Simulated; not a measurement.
**C₂H₃FOSi: a short trajectory**

What does C₂H₃FOSi do in its first 50 fs at constant energy, with the temperature set to 700 K?

The runs use an electronic-structure code, Gaussian basis; BLYP/def2-SVP.

## 1. The relaxed structure

An earlier PBE0-D4 in a triple-zeta def2 set relaxation fixed the geometry.

SMILES `C#CO[SiH2]F`, 8 atoms, charge 0, spin multiplicity 1.

Atoms are counted from 1 here; the program's logs count them from 0.

Bond lengths: C1–C2 1.198 Å, C1–H6 1.062 Å, C2–O3 1.294 Å, O3–Si4 1.667 Å, Si4–F5 1.582 Å, Si4–H7 1.474 Å, Si4–H8 1.474 Å. Angles: C2–C1–H6 179.2°, C1–C2–O3 179.3°, C2–O3–Si4 121.6°, O3–Si4–F5 104.0°, O3–Si4–H7 109.5°, O3–Si4–H8 109.5°, F5–Si4–H7 109.6°, F5–Si4–H8 109.6°, H7–Si4–H8 114.1°.

## 2. The run

in.yaml reads:

```yaml
crystal:
  periodic: [false, false, false]
  atoms:
    - {symbol: C, position_ang: [-0.752930, 1.860751, 1.076777]}
    - {symbol: C, position_ang: [-0.774154, 0.779884, 0.560221]}
    - {symbol: O, position_ang: [-0.811514, -0.388658, 0.005206]}
    - {symbol: Si, position_ang: [0.551309, -1.084683, -0.655726]}
    - {symbol: F, position_ang: [0.042187, -2.477449, -1.206374]}
    - {symbol: H, position_ang: [-0.748769, 2.818002, 1.537744]}
    - {symbol: H, position_ang: [1.552922, -1.308398, 0.402960]}
    - {symbol: H, position_ang: [1.033048, -0.256646, -1.776608]}
basis:
  gaussian: {orbitals: def2-SVP}
hamiltonian: {xc: {name: BLYP}}
md: {timestep: 1 fs, n_steps: 50, ensemble: nve, temperature: 700, initial_velocities: maxwell_boltzmann, seed: 703}
```

Command:

```console
dft run in.yaml --threads 2 --pin off --events-out ev --progress --plain --max-ram 4352MiB
```

What it wrote (excerpt; [...] marks lines left out):

```text
Functional definition: BLYP
  name "BLYP"
  cite "Becke, Phys. Rev. A 38, 3098 (1988) doi:10.1103/PhysRevA.38.3098"
  cite "Lee, Yang & Parr, Phys. Rev. B 37, 785 (1988) doi:10.1103/PhysRevB.37.785"
[...]
977 factors; their error is unknown
[...]
mean field -14754.89613471 eV, -542.2324317229 hartree, gradient 8.3e-5 eV, S^2 0.000000; 0 other end points of the search recorded, 0 dependent functions left out
[...]
reference -14754.89644252 eV, -542.2324430347 hartree; 23, 23 occupied and 66, 66 virtual orbitals, 977 factors
md step     0: t =     0.00 fs  T =   700.0 K  F+E_penalty+E_count = -14754.89613471 eV  E_kin = 0.542892 eV  conserved = -14754.35324272 eV  (25 SCF iters)
[...]
md step    12: t =    12.00 fs  T =   497.5 K  F+E_penalty+E_count = -14754.72594508 eV  E_kin = 0.385849 eV  conserved = -14754.34009559 eV  (30 SCF iters)
[...]
md step    24: t =    24.00 fs  T =   577.3 K  F+E_penalty+E_count = -14754.79498125 eV  E_kin = 0.447694 eV  conserved = -14754.34728711 eV  (30 SCF iters)
[...]
md step    36: t =    36.00 fs  T =   567.8 K  F+E_penalty+E_count = -14754.78494042 eV  E_kin = 0.440354 eV  conserved = -14754.34458603 eV  (30 SCF iters)
[...]
md step    48: t =    48.00 fs  T =   549.4 K  F+E_penalty+E_count = -14754.77376204 eV  E_kin = 0.426118 eV  conserved = -14754.34764403 eV  (30 SCF iters)
[...]
md step    49: t =    49.00 fs  T =   571.5 K  F+E_penalty+E_count = -14754.79172046 eV  E_kin = 0.443202 eV  conserved = -14754.34851882 eV  (28 SCF iters)
[...]
md step    50: t =    50.00 fs  T =   542.8 K  F+E_penalty+E_count = -14754.76594629 eV  E_kin = 0.420975 eV  conserved = -14754.34497112 eV  (28 SCF iters)
Total energy: -14754.76626116 eV, -542.2276589578 hartree
Atom 0 at    -0.874874     1.724048     1.439860 Å, force     0.336360    -0.224013    -0.552998 eV/Å
Atom 1 at    -0.741710     0.804845     0.606866 Å, force    -0.456359     2.294957     1.697046 eV/Å
Atom 2 at    -0.707672    -0.037621    -0.385330 Å, force    -0.808843    -0.103605     0.079478 eV/Å
Atom 3 at     0.511594    -1.094672    -0.805193 Å, force     1.025856    -0.508204    -1.834141 eV/Å
Atom 4 at     0.086849    -2.671575    -0.910590 Å, force    -0.359394     0.288134     0.182657 eV/Å
Atom 5 at    -0.884692     2.647719     2.096574 Å, force    -0.027432    -1.591376    -0.902075 eV/Å
Atom 6 at     1.530394    -1.005596     0.240508 Å, force     0.430196     0.104385     0.269703 eV/Å
Atom 7 at     0.874538    -0.692220    -2.266946 Å, force    -0.140384    -0.260278     1.060329 eV/Å
Dipole moment:     0.272318     0.076681    -0.047941 e Å
```

Run time: 1.8 min. Hardware: 2 threads of Intel Xeon at 2.50GHz, shared host; peak memory 0.42 GiB.

## 3. Frames and traces

One row in 4; energies are counted from the first frame:

```csv
time (fs),T (K),potential (meV),conserved (meV),Si4–H8 (Å)
0.0,700,0.0,0.00,1.474
4.0,551,126.5,10.87,1.568
8.0,673,31.2,10.57,1.504
12.0,498,170.2,13.15,1.418
16.0,594,85.2,3.23,1.509
20.0,487,170.7,5.78,1.566
24.0,577,101.2,5.96,1.471
28.0,504,163.5,11.30,1.429
32.0,569,112.4,10.39,1.538
36.0,568,111.2,8.66,1.550
40.0,604,79.4,4.82,1.440
44.0,559,113.5,3.91,1.453
48.0,549,122.4,5.60,1.556
```

Positions (Å) and forces (eV/Å) at 50.0 fs:

```xyz
8

C    -0.875    1.724    1.440    0.336   -0.224   -0.553
C    -0.742    0.805    0.607   -0.456    2.295    1.697
O    -0.708   -0.038   -0.385   -0.809   -0.104    0.079
Si    0.512   -1.095   -0.805    1.026   -0.508   -1.834
F     0.087   -2.672   -0.911   -0.359    0.288    0.183
H    -0.885    2.648    2.097   -0.027   -1.591   -0.902
H     1.530   -1.006    0.241    0.430    0.104    0.270
H     0.875   -0.692   -2.267   -0.140   -0.260    1.060
```

## 4. Outcome

| quantity | value |
| --- | --- |
| length | 50 steps of 1.0 fs |
| temperature, first and last frame | 700, 543 K |
| temperature, second half | mean 560 K, from 436 to 660 K |
| swing of the potential | 224 meV |
| largest change of the conserved energy | 14.48 meV |
| range of Si4–H8 | 1.418 to 1.568 Å |

What this shows: The conserved energy moves by 14.48 meV, 6.5 % of the potential's swing. Si4–H8 swings as far as any bond, by 0.15 Å; no bond breaks. A run of 50 fs gives no averages.
